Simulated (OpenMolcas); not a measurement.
**Fe³⁺ among point charges: CASSCF and CASPT2 levels and susceptibility**

Aim: the splitting of the states of Fe³⁺ in the field of 2 point charges, its lowest levels with spin-orbit coupling and its magnetic susceptibility.

Method: state-averaged CASSCF and CASPT2, spin-orbit coupling by RASSI with atomic mean-field integrals. Code: OpenMolcas 26.06.

## Step 1: The system

| Quantity | Value |
| --- | --- |
| Species | Fe³⁺ (iron, Z = 26, 23 electrons) |
| Basis | ANO-RCC-VDZP [5s4p2d1f], 34 functions |
| Scalar Hamiltonian | DKH2, point nucleus |
| Inactive shells | 1s 2s 2p 3s 3p |
| Active space | 5 electrons in 5 orbitals (3d) |
| Some configurations of this space | 3d⁵ |
| Orbitals | optimised for each spin and parity, averaged over all roots |

The outer shells:

3d5
```
3d [↑ ][↑ ][↑ ][↑ ][↑ ]
```

The ion sits among 2 point charges of -1.95 e arranged as a linear pair (D∞h), 2 Å from the ion.

The work runs as a chain of OpenMolcas steps in one folder; each step below is one input file. Labels, J, g values, rates, χT and fits are worked out afterwards by a script from the matrices that RASSI stores. The input lists half of the charges; inversion (Group=XYZ) makes the rest.

## Step 2: Basis and integrals

a.inp

```
&GATEWAY
Coord
1

Fe 0.0 0.0 0.0
Basis=ANO-RCC-VDZP
Group=XYZ
NoMove
AngMom=0.0 0.0 0.0
AMFI
XField
1 Angstrom 0
0.000000 0.000000 2.000000 -1.950000
&SEWARD
```

Launch:

```bash
> OMP_NUM_THREADS=1 MOLCAS_MEM=1689 MOLCAS_PROJECT=a pymolcas a.inp > a.log
```

What it wrote:

```text
Basis set label: FE.ANO-RCC...5S4P2D1F.

      Electronic valence basis set:
      ------------------
      Associated Effective Charge  26.000000 au
      Associated Actual Charge     26.000000 au
      Nuclear Model: Point charge

      Shell  nPrim  nBasis  Cartesian Spherical Contaminant
         s      21       5        X
         p      15       4        X
         d      10       2                 X
         f       6       1                 X
                  Relativistic Douglas-Kroll-Hess integrals:
                    - DKH order of Hamiltonian: 2
                    - DKH order of Properties : 0
                  Atomic mean-field integrals
```

## Step 3: CASSCF: sextets of even parity, 1 root

a.inp

```
&RASSCF
FileOrb=start.orb
Symmetry=1
Spin=6
nActEl=5 0 0
Inactive=3 6
Ras2=5 0
CIRoot=1 1 1
SDav=1
CIMx=300
Iter=120 100
PrWF=0.3
OrbListing=Nothing
MaxOrb=0
>>> COPY $Project.JobIph JOB001
```

start.orb holds the contracted functions of the basis, ordered by shell, or the orbitals of the step before.

What it wrote, cut to the lines that bear on the results:

```text
[...]
      Number of active orbitals                  5
[...]
      Spin quantum number                      2.5
[...]
      Active orbitals                            5   0
[...]
      Number of CSFs                             1
      Number of root(s) required                 1
[...]
      Convergence after 10 iterations
[...]
      Natural orbitals and occupation numbers for root  1
      sym 1:   1.000000   1.000000   1.000000   1.000000   1.000000
::    RASSCF root number  1 Total energy:  -1272.58049694
```

## Step 4: CASSCF: quartets of even parity, 24 roots

a.inp

```
&RASSCF
FileOrb=start.orb
Symmetry=1
Spin=4
nActEl=5 0 0
Inactive=3 6
Ras2=5 0
CIRoot=24 24 1
SDav=24
CIMx=300
Iter=120 100
PrWF=0.3
OrbListing=Nothing
MaxOrb=0
>>> COPY $Project.JobIph JOB002
```

What it wrote, cut to the lines that bear on the results:

```text
[...]
      Number of active orbitals                  5
[...]
      Spin quantum number                      1.5
[...]
      Active orbitals                            5   0
[...]
      Number of CSFs                            24
      Number of root(s) required                24
[...]
      Convergence after  7 iterations
[...]
      Natural orbitals and occupation numbers for root  1
      sym 1:   1.000000   1.000000   0.525604   1.000000   1.474396
      Natural orbitals and occupation numbers for root  2
      sym 1:   1.474396   1.000000   0.525604   1.000000   1.000000
      Natural orbitals and occupation numbers for root  3
      sym 1:   1.255244   0.744756   1.000000   0.744756   1.255244
::    RASSCF root number  1 Total energy:  -1272.42107980
::    RASSCF root number  2 Total energy:  -1272.42107980
::    RASSCF root number  3 Total energy:  -1272.42057453
[...]
::    RASSCF root number 21 Total energy:  -1272.28781489
::    RASSCF root number 22 Total energy:  -1272.28781489
::    RASSCF root number 23 Total energy:  -1272.27374088
::    RASSCF root number 24 Total energy:  -1272.27374088
```

## Step 5: CASSCF: doublets of even parity, 75 roots

a.inp

```
&RASSCF
FileOrb=start.orb
Symmetry=1
Spin=2
nActEl=5 0 0
Inactive=3 6
Ras2=5 0
CIRoot=75 75 1
SDav=75
CIMx=300
Iter=120 100
PrWF=0.3
OrbListing=Nothing
MaxOrb=0
>>> COPY $Project.JobIph JOB003
```

What it wrote, cut to the lines that bear on the results:

```text
[...]
      Number of active orbitals                  5
[...]
      Spin quantum number                      0.5
[...]
      Active orbitals                            5   0
[...]
      Number of CSFs                            75
      Number of root(s) required                75
[...]
      Convergence after  7 iterations
[...]
      Natural orbitals and occupation numbers for root  1
      sym 1:   1.167727   0.877806   0.893370   0.893370   1.167727
      Natural orbitals and occupation numbers for root  2
      sym 1:   1.137363   1.000000   0.725275   1.000000   1.137363
      Natural orbitals and occupation numbers for root  3
      sym 1:   1.137363   1.000000   0.725275   1.000000   1.137363
::    RASSCF root number  1 Total energy:  -1272.34506020
::    RASSCF root number  2 Total energy:  -1272.34486175
::    RASSCF root number  3 Total energy:  -1272.34486175
[...]
::    RASSCF root number 27 Total energy:  -1272.30606234
::    RASSCF root number 28 Total energy:  -1272.30595515
::    RASSCF root number 29 Total energy:  -1272.30595515
::    RASSCF root number 30 Total energy:  -1272.29619204
```

## Step 6: State interaction with spin-orbit coupling

a.inp

```
&RASSI
NrOfJobIphs=3 1 24 75
1
1 2 3 4 5 6 7 8 9 10 11 12 13 14 15 16 17 18 19 20 21 22 23 24
1 2 3 4 5 6 7 8 9 10 11 12 13 14 15 16 17 18 19 20 21 22 23 24 25 26 27
28 29 30 31 32 33 34 35 36 37 38 39 40 41 42 43 44 45 46 47 48 49 50 51
52 53 54 55 56 57 58 59 60 61 62 63 64 65 66 67 68 69 70 71 72 73 74 75
IphNames
JOB001
JOB002
JOB003
EJob
SpinOrbit
DIPRint=1.0
SOCoupling=1000.0
Subsets=2
Property=9
'ANGMOM' 1 'ANGMOM' 2 'ANGMOM' 3 'MLTPL  1' 1 'MLTPL  1' 2 'MLTPL  1' 3
'AMFI' 1 'AMFI' 2 'AMFI' 3
SOProperty=3
'ANGMOM' 1 'ANGMOM' 2 'ANGMOM' 3
```

Launch:

```bash
> OMP_NUM_THREADS=1 MOLCAS_MEM=1689 MOLCAS_PROJECT=a pymolcas a.inp > a.log
```

What it wrote:

```text
SPIN-FREE ENERGIES:
  (Shifted by EMIN (a.u.) =      -1272.5804969416)

 SF State       Relative EMIN(au)   Rel lowest level(eV)    D:o, cm**(-1)      L_eff

     1             0.0000000000        0.0000000000              0.0000         0.0
     2             0.1594171443        4.3379614869          34988.0190         3.8
     3             0.1594171443        4.3379614869          34988.0190         3.8
     4             0.1599224086        4.3517104289          35098.9117         3.9
     5             0.1599224086        4.3517104289          35098.9117         3.9
     6             0.1672777538        4.5518595697          36713.2234         3.9
     7             0.1672777538        4.5518595697          36713.2234         3.9
     8             0.1674592573        4.5567985315          36753.0588         4.0
     9             0.1674592573        4.5567985315          36753.0588         4.0
    10             0.1710184142        4.6536481233          37534.2034         4.0
    11             0.1760193259        4.7897298634          38631.7767         1.5
    12             0.1760193259        4.7897298634          38631.7767         1.5
    13             0.1938101377        5.2738425158          42536.4085         1.0
    14             0.2009359477        5.4677456843          44100.3431         2.3
    15             0.2009359477        5.4677456843          44100.3431         2.3
    16             0.2081032532        5.6627780022          45673.3848         2.0
    17             0.2255410011        6.1372832941          49500.5281         1.7
    18             0.2255410011        6.1372832941          49500.5281         1.7
    26             0.2354367447        6.4065601974          51672.3928         5.9
    27             0.2356351867        6.4119600788          51715.9457         5.9
    28             0.2356351867        6.4119600788          51715.9457         5.9
    29             0.2357429963        6.4148937269          51739.6072         5.9
    30             0.2357429963        6.4148937269          51739.6072         5.9
    31             0.2364716530        6.4347214863          51899.5289         5.9
    32             0.2364716530        6.4347214863          51899.5289         5.9
    33             0.2366503902        6.4395851731          51938.7572         5.9
    34             0.2366503902        6.4395851731          51938.7572         5.9
    35             0.2368531955        6.4451037851          51983.2678         5.9
    36             0.2368531955        6.4451037851          51983.2678         5.9
    37             0.2409994533        6.5579292092          52893.2662         6.0
    38             0.2409994533        6.5579292092          52893.2662         6.0
    39             0.2625046605        7.1431157076          57613.1136         2.7
    40             0.2625046605        7.1431157076          57613.1136         2.7
    41             0.2625556891        7.1445042676          57624.3131         2.5
    42             0.2625556891        7.1445042676          57624.3131         2.5
    43             0.2656578136        7.2289173747          58305.1507         3.2
    44             0.2656578136        7.2289173747          58305.1507         3.2
    45             0.2662055670        7.2438225032          58425.3687         3.4
    46             0.2703176088        7.3557168611          59327.8575         2.1
    47             0.2732130995        7.4345071787          59963.3443         3.9
Eigenvalues of complex Hamiltonian:
   -----------------------------------
  (Shifted by EMIN (a.u.) =      -1272.5804969416)

 SO State       Relative EMIN(au)   Rel lowest level(eV)    D:o, cm**(-1)     J-value

     1            -0.0001342918        0.0000000000              0.0000         1.2
     2            -0.0001342918        0.0000000000              0.0000         1.2
     3            -0.0001313380        0.0000803791              0.6483         2.1
     4            -0.0001313380        0.0000803791              0.6483         2.1
     5            -0.0001298630        0.0001205149              0.9720         2.5
     6            -0.0001298630        0.0001205149              0.9720         2.5
     7             0.1580553151        4.3045584937          34718.6057         2.9
     8             0.1580553151        4.3045584937          34718.6057         2.9
     9             0.1585501964        4.3180249015          34827.2196         2.9
    10             0.1585501964        4.3180249015          34827.2196         2.9
    11             0.1592259429        4.3364128995          34975.5288         2.9
    12             0.1592259429        4.3364128995          34975.5288         2.9
    13             0.1592455011        4.3369451049          34979.8213         2.9
    14             0.1592455011        4.3369451049          34979.8213         2.9
    15             0.1597641271        4.3510576372          35093.6465         3.7
    16             0.1597641271        4.3510576372          35093.6465         3.7
    17             0.1602186340        4.3634254009          35193.3993         4.0
    18             0.1602186340        4.3634254009          35193.3993         4.0
    19             0.1602441915        4.3641208564          35199.0085         3.5
    20             0.1602441915        4.3641208564          35199.0085         3.5
    21             0.1605956079        4.3736833833          35276.1355         3.9
    22             0.1605956079        4.3736833833          35276.1355         3.9
    23             0.1666202197        4.5376214205          36598.3849         4.0
    24             0.1666202197        4.5376214205          36598.3849         4.0
    25             0.1669298747        4.5460475634          36666.3464         4.3
    26             0.1669298747        4.5460475634          36666.3464         4.3
    27             0.1672687096        4.5552677316          36740.7120         4.3
    28             0.1672687096        4.5552677316          36740.7120         4.3
    29             0.1672737923        4.5554060385          36741.8276         2.1
    30             0.1672737923        4.5554060385          36741.8276         2.1
    31             0.1673371291        4.5571295197          36755.7284         1.9
    32             0.1673371291        4.5571295197          36755.7284         1.9
    33             0.1673821652        4.5583550147          36765.6127         2.4
    34             0.1673821652        4.5583550147          36765.6127         2.4
    35             0.1673993894        4.5588237093          36769.3929         2.4
    36             0.1673993894        4.5588237093          36769.3929         2.4
    37             0.1676634076        4.5660080109          36827.3382         4.0
    38             0.1676634076        4.5660080109          36827.3382         4.0
    39             0.1708620135        4.6530465102          37529.3511         4.2
    40             0.1708620135        4.6530465102          37529.3511         4.2
    41             0.1708959212        4.6539691876          37536.7930         4.1
Weights of the five most important spin-orbit-free states for each spin-orbit state.

 SO State  Total energy (au)           Spin-free states, spin, and weights
 -------------------------------------------------------------------------------------------------------
    1        -0.000134       1 2.5  0.9993   12 1.5  0.0002   11 1.5  0.0002   17 1.5  0.0001   18 1.5  0.0001
    2        -0.000134       1 2.5  0.9993   12 1.5  0.0002   11 1.5  0.0002   18 1.5  0.0001   17 1.5  0.0001
    3        -0.000131       1 2.5  0.9993   13 1.5  0.0003   11 1.5  0.0001   12 1.5  0.0001   17 1.5  0.0001
    4        -0.000131       1 2.5  0.9993   13 1.5  0.0003   12 1.5  0.0001   11 1.5  0.0001   17 1.5  0.0001
    5        -0.000130       1 2.5  0.9993   13 1.5  0.0004   11 1.5  0.0001   12 1.5  0.0001   18 1.5  0.0000
    6        -0.000130       1 2.5  0.9993   13 1.5  0.0004   11 1.5  0.0001   12 1.5  0.0001   18 1.5  0.0000
    7         0.158055       2 1.5  0.4399    3 1.5  0.4399    4 1.5  0.0590    5 1.5  0.0590   15 1.5  0.0004
    8         0.158055       2 1.5  0.4399    3 1.5  0.4399    4 1.5  0.0590    5 1.5  0.0590   15 1.5  0.0004
    9         0.158550       3 1.5  0.4003    2 1.5  0.4003    5 1.5  0.0960    4 1.5  0.0960   11 1.5  0.0022
   10         0.158550       2 1.5  0.4003    3 1.5  0.4003    5 1.5  0.0960    4 1.5  0.0960   11 1.5  0.0022
   11         0.159226       2 1.5  0.3802    3 1.5  0.3802    5 1.5  0.1169    4 1.5  0.1169   12 1.5  0.0021
   12         0.159226       3 1.5  0.3802    2 1.5  0.3802    5 1.5  0.1169    4 1.5  0.1169   11 1.5  0.0021
```

Time for these steps: 25 s (1 thread, shared host).

Spin-free states, with their symmetry labels:

```tsv
state	degeneracy	E (cm-1)	free-ion L (%)
6Sigma	1	0	S (100)
4Delta	2	34988	G (86)
4Phi	2	35099	G (93)
4Pi	2	36713	G (96)
4Gamma	2	36753	G (100)
4Sigma	1	37534	G (100)
4Pi	2	38632	P (57)
4Sigma	1	42536	P (100)
4Delta	2	44100	D (82)
4Sigma	1	45673	D (100)
4Pi	2	49501	D (53)
2Sigma	1	51672	I (96)
2Gamma	2	51716	I (89)
2Pi	2	51740	I (96)
2Delta	2	51900	I (97)
2Phi	2	51939	I (94)
2H	2	51983	I (93)
2I	2	52893	I (100)
2Delta	2	57613	D (60)
2Pi	2	57624	D (53)
2Phi	2	58305	F (94)
2Sigma	1	58425	F (82)
2Sigma	1	59328	D (95)
2Pi	2	59963	H (43)
```

With spin-orbit coupling:

| E (cm-1) | Degeneracy | 2S+1 | g |
| --- | --- | --- | --- |
| 0.0 | 2 | 6 | 0.00 0.00 10.01 |
| 0.6 | 2 | 6 | 0.00 0.00 6.01 |
| 1.0 | 2 | 6 | 2.00 6.01 6.01 |
| 34719 | 2 | 4 | 0.00 0.00 9.77 |
| 34827 | 2 | 4 | 0.00 0.00 5.62 |
| 34976 | 2 | 4 | 0.00 0.00 1.54 |
| 34980 | 2 | 4 | 0.00 0.00 12.00 |
| 35094 | 2 | 4 | 0.00 0.00 8.23 |
| 35193 | 2 | 4 | 0.00 0.00 4.38 |
| 35199 | 2 | 4 | 0.00 0.00 2.00 |
| 35276 | 2 | 4 | 0.00 0.00 0.47 |
| 36598 | 2 | 4 | 0.00 0.00 8.01 |
| 36666 | 2 | 4 | 0.00 0.00 4.00 |
| 36741 | 2 | 4 | 0.07 1.22 1.22 |
| 36742 | 2 | 4 | 0.00 0.00 2.01 |
| 36756 | 2 | 4 | 0.00 0.00 14.00 |
| 36766 | 2 | 4 | 0.00 0.00 6.01 |
| 36769 | 2 | 4 | 0.00 0.00 10.01 |
| 36827 | 2 | 4 | 0.90 0.90 3.94 |
| 37529 | 2 | 4 | 2.00 3.69 3.69 |
| 37537 | 2 | 4 | 0.00 0.00 6.00 |
| 38044 | 2 | 4 | 0.00 0.00 7.98 |
| 38405 | 2 | 4 | 0.00 0.00 3.98 |
| 38780 | 2 | 4 | 0.01 0.20 0.20 |

The table of states holds 24 of 58 computed; the rest, higher up, is left out. Principal g values are given for doublets only; a zero marks a field direction without first-order Zeeman splitting.

Powder χT (cm³ K/mol): 4.36 at 2 K, 4.38 at 5 K, 4.38 at 10 K, 4.39 at 20 K, 4.39 at 50 K, 4.39 at 100 K, 4.39 at 150 K, 4.39 at 200 K, 4.39 at 250 K, 4.39 at 300 K.

Orbitals of the lowest block (energies include the constant potential of the surroundings):

```tsv
shell	space	energy (hartree)	mean occupation	⟨r²⟩ (bohr²)
1s	inactive	-263.9914	2.000	0.00455
2s	inactive	-32.7774	2.000	0.0831
2p	inactive	-27.8457	6.000	0.0677
3s	inactive	-4.5764	2.000	0.753
3p	inactive	-3.0764	6.000	0.848
3d	RAS2		5.000	1.20
```

(Continued in part 2 of 2.)

Cost: of two timed runs behind this, the shorter took 7.2 s of wall time and the longer 25 s, on one thread (processor not recorded).
